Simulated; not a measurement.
**KCl: response to strain**

Aim: deform KCl (equal xx and yy strain of +2 %) and compute stress, forces and field gradients with LAPW, PAW and all-electron datasets made for the crystal.

Method: DFT PBEsol, scalar-relativistic.

### Step 1. The structure to begin with

It takes space group Pm-3m (No. 221, cubic). Conventional cell: a = 3.634 Å, b = 3.634 Å, c = 3.634 Å, α = 90.00°, β = 90.00°, γ = 90.00°. Around K (site symmetry m-3m) lie 8 Cl at 3.15 Å. Cl (site symmetry m-3m) is surrounded by 8 K at 3.15 Å.

Coordinates:

```xyz
2
Lattice="3.6340 0.0000 0.0000 0.0000 3.6340 0.0000 0.0000 0.0000 3.6340" Properties=species:S:1:pos:R:3 pbc="T T T"
K     0.0000    0.0000    0.0000
Cl    1.8170    1.8170    1.8170
```

Atoms are numbered in the order of the input: K1, Cl2.

### Step 2. The deformed structure

Space group Pm-3m before, P4/mmm after.

### Step 3. Full-potential LAPW

Contents of input.yaml:

```yaml
crystal:
  lattice:
    - [3.70668, 0.0, 0.0]
    - [0.0, 3.70668, 0.0]
    - [0.0, 0.0, 3.634]
  atoms:
    - { symbol: K, position: [0.0, 0.0, 0.0] }
    - { symbol: Cl, position: [0.5, 0.5, 0.5] }
kpoints:
  mp_grid: { grid: [7, 7, 7] }
  band_path:
    path:
      - [0.0, 0.0, 0.0]
      - [0.0, 0.5, 0.0]
      - [0.5, 0.5, 0.0]
      - [0.0, 0.0, 0.0]
      - [0.0, 0.0, 0.5]
      - [0.0, 0.5, 0.5]
      - [0.5, 0.5, 0.5]
      - [0.0, 0.0, 0.5]
      - [0.0, 0.5, 0.0]
    npoints: 5
scf:
  occupations: { method: fermi_dirac, width: 0.02 }
hamiltonian:
  xc: pbesol
  pseudopotentials: { kind: all_electron, lapw: { basis_error: 0.0005 } }
output:
  forces: true
  stress: true
  eigenvalues: true
```

The run is started by

```
dft run input.yaml --threads 1 --pin off --max-ram 3072MiB --backend cpu --events-out ev --progress --plain --runs-dir out
```

Log (excerpt; [...] marks lines left out):

```text
LAPW: plane waves up to 6.214 Å⁻¹, error target 5.0e-4 eV per atom; small_component_spin mean_spin; Cl in spheres of 1.568 Å, 15 of its electrons in bands, Dirac shells []; K in spheres of 1.621 Å, 9 of its electrons in bands, Dirac shells []
[...]
Pseudopotentials: kind: all_electron
Pseudopotential: K, LAPW, valence charge 9, Koelling and Harmon's equation, gaussian nucleus
Pseudopotential: Cl, LAPW, valence charge 15, Koelling and Harmon's equation, gaussian nucleus
Functional definition: PBEsol
[...]
Crystal: 2 atoms, lattice volume = 49.929 Å³
Basis set: ecut = 147.1342022939029 eV, 203 PW (Γ), exchange–correlation at level 2
Bands: 16, of which v1, the nominal top of the filled ones, is band 12 counted from 1 (11 counted from 0)
Symmetry: 16 space group operations
Space group: P4/mmm (ITA 123), of the structure as read, at distance tolerance 3.7e-5 Å
k-points: 40 of 343
[...]
SCF iter   1: F=—  HF=-28906.262177 eV  |F-HF|=—  |Δ(HF+E_count)|=         —  Δρ=1.71e-2  dr2=3.40e-1  ethr=1.42e-3  ⟨swp⟩=2.4  Hψ=4349  notcnv=0
[...]
the basis was enlarged: its passes take 383.8 KiB over the memory plan, 1 of 1 planned eigensolver slots
[...]
SCF iter   6: F=-28906.015445 eV  HF=-28906.015445 eV  |F-HF|=4.50e-8  |Δ(HF+E_count)|=   2.06e-6  Δρ=5.71e-6  dr2=1.79e-8  ethr=3.08e-9  ⟨swp⟩=3.0  Hψ=2119  notcnv=0
[...]
NSCF: frozen V_eff on 41 k-points
SCF converged after 6 iterations
Free energy (F): -28906.015445 eV
[...]
E sigma→0 (E₀):  -28906.015445 eV
Fermi energy:    6.284491 eV
[...]
--- Forces (eV/Å), atoms counted from 1 ---
  atom   1  K      0.00000000     0.00000000     0.00000000
  atom   2  Cl     0.00000000    -0.00000000     0.00000000
[...]
--- Stress (GPa, compression-positive) ---
        0.779677       0.000000       0.000000
        0.000000       0.779677       0.000000
        0.000000       0.000000       1.747231
  P = ⅓ Tr σ = 1.1022 GPa (11.022 kbar)
--- Band table (eV; the first three rows and the last of 40) ---
  k-point 0: bands = ["-239.4673", "-178.6753", "-178.6753", "-178.6714", "-24.0295", "-9.1397", "-7.4588", "-7.4588", "-7.4397", "3.3975", "3.3975", "3.5210", "8.8306", "9.8962", "9.9976", "14.4103"]
[...]
```

It took 5.1 s on 1 thread of Arm Neoverse V2, shared host; peak memory 0.26 GiB.

In short: pressure 1.10 GPa; gap 5.09 eV, indirect from M to Γ.

### Step 4. Frozen-core PAW

Contents of input.yaml:

```yaml
crystal:
  lattice:
    - [3.70668, 0.0, 0.0]
    - [0.0, 3.70668, 0.0]
    - [0.0, 0.0, 3.634]
  atoms:
    - { symbol: K, position: [0.0, 0.0, 0.0] }
    - { symbol: Cl, position: [0.5, 0.5, 0.5] }
kpoints:
  mp_grid: { grid: [7, 7, 7] }
scf:
  occupations: { method: fermi_dirac, width: 0.02 }
hamiltonian:
  xc: pbesol
  pseudopotentials: { kind: paw }
output:
  forces: true
  stress: true
  eigenvalues: true
  efg: { contact_densities: true }
```

The run is started by

```
dft run input.yaml --threads 1 --pin off --max-ram 3072MiB --backend cpu --events-out ev --progress --plain --runs-dir out
```

Log (excerpt; [...] marks lines left out):

```text
[...]
Pseudopotentials: kind: paw
Pseudopotential: K, paw, valence charge 9, recommended cutoff 420 eV (normal)
Pseudopotential: Cl, paw, valence charge 7, recommended cutoff 420 eV (normal)
[... 1 set-up line as earlier in the session ...]
[...]
Crystal: 2 atoms, lattice volume = 49.929 Å³
Basis set: ecut = 420 eV, 989 PW (Γ), exchange–correlation on 50×50×50 points (8 copies of the dense FFT grid, shifted against one another)
Bands: 12, of which v1, the nominal top of the filled ones, is band 8 counted from 1 (7 counted from 0)
[... 2 set-up lines as earlier in the session ...]
k-points: 40 of 343
[...]
SCF iter   1: F=—  HF=-2580.627886 eV  |F-HF|=—  |Δ(HF+E_count)|=         —  Δρ=4.17e-3  dr2=1.22e-2  ethr=1.77e-3  ⟨swp⟩=6.1  Hψ=3105  notcnv=0
[...]
Fermi energy:    5.735532 eV
[...]
--- Forces (eV/Å), atoms counted from 1 ---
  atom   1  K     -0.00000000    -0.00000000     0.00000000
  atom   2  Cl     0.00000000     0.00000000     0.00000000
[...]
--- Stress (GPa, compression-positive) ---
        0.780695       0.000000       0.000000
        0.000000       0.780695       0.000000
        0.000000       0.000000       1.748800
  P = ⅓ Tr σ = 1.1034 GPa (11.034 kbar)
--- PAW observables at the nuclei: V_zz in 10²¹ V/m², potentials from the cell's mean, atoms counted from 1 ---
  atom   1  K  V_zz =    +0.253022   η = 0.0000   by run symmetry: allowed
            electrostatic potential = -2064.198191 V   contact ρ = 34665.657568 e/Å³
  atom   2  Cl V_zz =    -0.522482   η = 0.0000   by run symmetry: allowed
            electrostatic potential = -1774.676464 V   contact ρ = 24016.129087 e/Å³
--- Band table (eV; the first three rows and the last of 40) ---
  k-point 0: bands = ["-24.5790", "-9.6898", "-8.0096", "-8.0096", "-7.9907", "2.8485", "2.8485", "2.9719", "8.2817", "9.3476", "9.4490", "13.8607"]
[...]
```

It took 2.1 s on 1 thread of Arm Neoverse V2, shared host; peak memory 0.31 GiB.

Read from it: pressure 1.10 GPa; gap on the k mesh 5.12 eV (an odd mesh misses the zone boundary); Vzz K1 0.25 (η = 0.00), Cl2 -0.52 (η = 0.00) (10²¹ V/m²).

### Step 5. Datasets made for this crystal

input.yaml, as its differences from that of step 4:

```diff
@@ -14,3 +14,3 @@
   xc: pbesol
-  pseudopotentials: { kind: paw }
+  pseudopotentials: { kind: all_electron, datasets: crystal }
 output:
```

The run is started by

```
dft run input.yaml --threads 1 --pin off --max-ram 3072MiB --backend cpu --events-out ev --progress --plain --runs-dir out
```

Log (excerpt; [...] marks lines left out):

```text
[...]
[... 1 set-up line as earlier in the session ...]
Pseudopotential: K, paw, valence charge 9, recommended cutoff 260 eV (normal), Koelling and Harmon's equation, gaussian nucleus
Pseudopotential: Cl, paw, valence charge 7, recommended cutoff 260 eV (normal), Koelling and Harmon's equation, gaussian nucleus
[... 1 set-up line as earlier in the session ...]
[...]
Crystal: 2 atoms, lattice volume = 49.929 Å³
Basis set: ecut = 260 eV, 461 PW (Γ), exchange–correlation on 40×40×40 points (8 copies of the dense FFT grid, shifted against one another)
Bands: 12, of which v1, the nominal top of the filled ones, is band 8 counted from 1 (7 counted from 0)
[... 2 set-up lines as earlier in the session ...]
k-points: 40 of 343
[...]
--- Forces (eV/Å), atoms counted from 1 ---
  atom   1  K     -0.00000000     0.00000000     0.00000000
  atom   2  Cl     0.00000000     0.00000000     0.00000000
[...]
--- Stress (GPa, compression-positive) ---
        0.779613       0.000000       0.000000
        0.000000       0.779613       0.000000
        0.000000       0.000000       1.747495
  P = ⅓ Tr σ = 1.1022 GPa (11.022 kbar)
--- PAW observables at the nuclei: V_zz in 10²¹ V/m², potentials from the cell's mean, atoms counted from 1 ---
  atom   1  K  V_zz =    +0.252135   η = 0.0000   by run symmetry: allowed
            electrostatic potential = -2062.773275 V   contact ρ = 34705.724872 e/Å³
  atom   2  Cl V_zz =    -0.518536   η = 0.0000   by run symmetry: allowed
            electrostatic potential = -1773.223972 V   contact ρ = 24040.767431 e/Å³
--- Band table (eV; the first three rows and the last of 40) ---
  k-point 0: bands = ["-24.0300", "-9.1396", "-7.4592", "-7.4592", "-7.4401", "3.3975", "3.3975", "3.5209", "8.8309", "9.8965"]
[...]
```

It took 3.6 s on 1 thread of Arm Neoverse V2, shared host; peak memory 0.36 GiB.

This run gives: pressure 1.10 GPa; gap on the k mesh 5.12 eV (an odd mesh misses the zone boundary); Vzz K1 0.25 (η = 0.00), Cl2 -0.52 (η = 0.00) (10²¹ V/m²).

### Step 6. Stress and forces compared

Stress (GPa, compression positive):

| method | xx | yy | zz | yz | xz | xy |
| --- | --- | --- | --- | --- | --- | --- |
| LAPW | 0.78 | 0.78 | 1.75 | 0.00 | 0.00 | 0.00 |
| PAW | 0.78 | 0.78 | 1.75 | 0.00 | 0.00 | 0.00 |
| crystal datasets | 0.78 | 0.78 | 1.75 | 0.00 | 0.00 | 0.00 |

| method | pressure (GPa) | gap on the k mesh (eV) | Vzz K1 (10²¹ V/m²) | Vzz Cl2 (10²¹ V/m²) | SCF cycles, all passes |
| --- | --- | --- | --- | --- | --- |
| LAPW | 1.10 | 5.12 | – | – | 6 |
| PAW | 1.10 | 5.12 | 0.25 | -0.52 | 6 |
| crystal datasets | 1.10 | 5.12 | 0.25 | -0.52 | 7 |

### Step 7. What came out

| quantity | value |
| --- | --- |
| pressure | LAPW 1.10, PAW 1.10, crystal datasets 1.10 GPa |
| largest shear or deviatoric stress (LAPW) | 0.65 GPa |

What this shows: The largest part of the stress beyond the pressure is 0.65 GPa in size, in the zz component; the atoms are carried along and not relaxed. No run of the undeformed cell stands beside it, so the pressure holds what the given cell had before the change. PAW: stress within 0.01 GPa of LAPW. Crystal datasets: stress within 0.01 GPa of LAPW.
